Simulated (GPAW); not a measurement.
Write an ASE script for GPAW 26.7.0 that does the following.

| Item | Value |
| --- | --- |
| Task | relaxation of cell and atoms |
| Functional | PBEsol |
| Potentials or basis | PAW data sets generated in the run's folder for this functional |
| Cutoff | 600 eV |
| Basis | pw |
| k mesh | 6 × 6 × 6 |
| Occupations | fermi-dirac, width 0.05 eV |
| Spin | no spin polarisation |
| Target pressure | 10 GPa |
| Maxiter | 150 |
| Optimizer | BFGS |
| Fmax | 0.02 eV/Å |
| Max steps | 60 |
| Target pressure | 10 GPa |
| Convergence | density=1e-05 forces=0.0001 |

In3Cu:

```xyz
4
Lattice="4.4828 0.0000 0.0000 0.0000 4.4828 0.0000 0.0000 0.0000 4.4828" Properties=species:S:1:pos:R:3 pbc="T T T"
In    2.2414    2.2414    0.0000
In    2.2414    0.0000    2.2414
In    0.0000    2.2414    2.2414
Cu    0.0000    0.0000    0.0000
```

The cell comes from a database or a generator and needn't be the stable form of this composition.

One way to write it, as run:

run.py

```python
from ase import Atoms
from ase.filters import FrechetCellFilter
from ase.io import write
from ase.optimize import BFGS
from ase.units import GPa
from gpaw import GPAW, PW, setup_paths

setup_paths.insert(0, '.')

atoms = Atoms(['In', 'In', 'In', 'Cu'],
              cell=[[4.482767, 0.0, 0.0],
                    [0.0, 4.482767, 0.0],
                    [0.0, 0.0, 4.482767]],
              scaled_positions=[[0.5, 0.5, 0.0],
                                [0.5, 0.0, 0.5],
                                [0.0, 0.5, 0.5],
                                [0.0, 0.0, 0.0]],
              pbc=True)

calc = GPAW(mode=PW(600),
            xc='PBEsol',
            kpts={'size': (6, 6, 6), 'gamma': True},
            occupations={'name': 'fermi-dirac', 'width': 0.05},
            nbands=41,
            convergence={'density': 1e-05, 'forces': 0.0001},
            maxiter=150,
            txt='gpaw.txt')
atoms.calc = calc
opt = BFGS(FrechetCellFilter(atoms, scalar_pressure=10 * GPa), trajectory='relax.traj', logfile='-')
done = opt.run(fmax=0.02, steps=60)
calc.write('gs.gpw')
write('result.traj', atoms)
print('Converged:', done)
print('Cell:', atoms.cell.cellpar().round(4))
print('Volume:', round(atoms.get_volume(), 4))
print(atoms.get_scaled_positions().round(5))
```

Potentials or basis: PAW data sets generated in the run's folder for this functional, pw.

Command:

```console
$ gpaw-setup -f PBEsol Cu In
$ OMP_NUM_THREADS=1 python run.py
```

Results of the run:

| Quantity | Value |
| --- | --- |
| Relaxed volume | 18.59 Å³/atom |
| Relaxed cell | a = 4.205 Å, b = 4.205 Å, c = 4.205 Å, α = 90.00°, β = 90.00°, γ = 90.00° |
| Space group after relaxing (to 0.05 Å) | Pm-3m (No. 221) |
| Energy change on relaxing (the enthalpy is what falls) | +55.4 meV/atom |
| Ionic steps | 5 |
| Pressure after relaxing | 10.0 GPa |
| Band gap on the k mesh | none (metal or under the smearing width) |

Caveat: with these Cu and Au data sets, volumes or pressures lay over 1.5 % or 2 GPa off other programs in two to four cells of ten; the real-space grid changes only in steps as the cell moves; the volume moved by over 15 % at a fixed basis, so the end points are rough.

It took 3 min on 1 thread of Arm Neoverse V2 (shared host), peak memory 0.3 GiB.
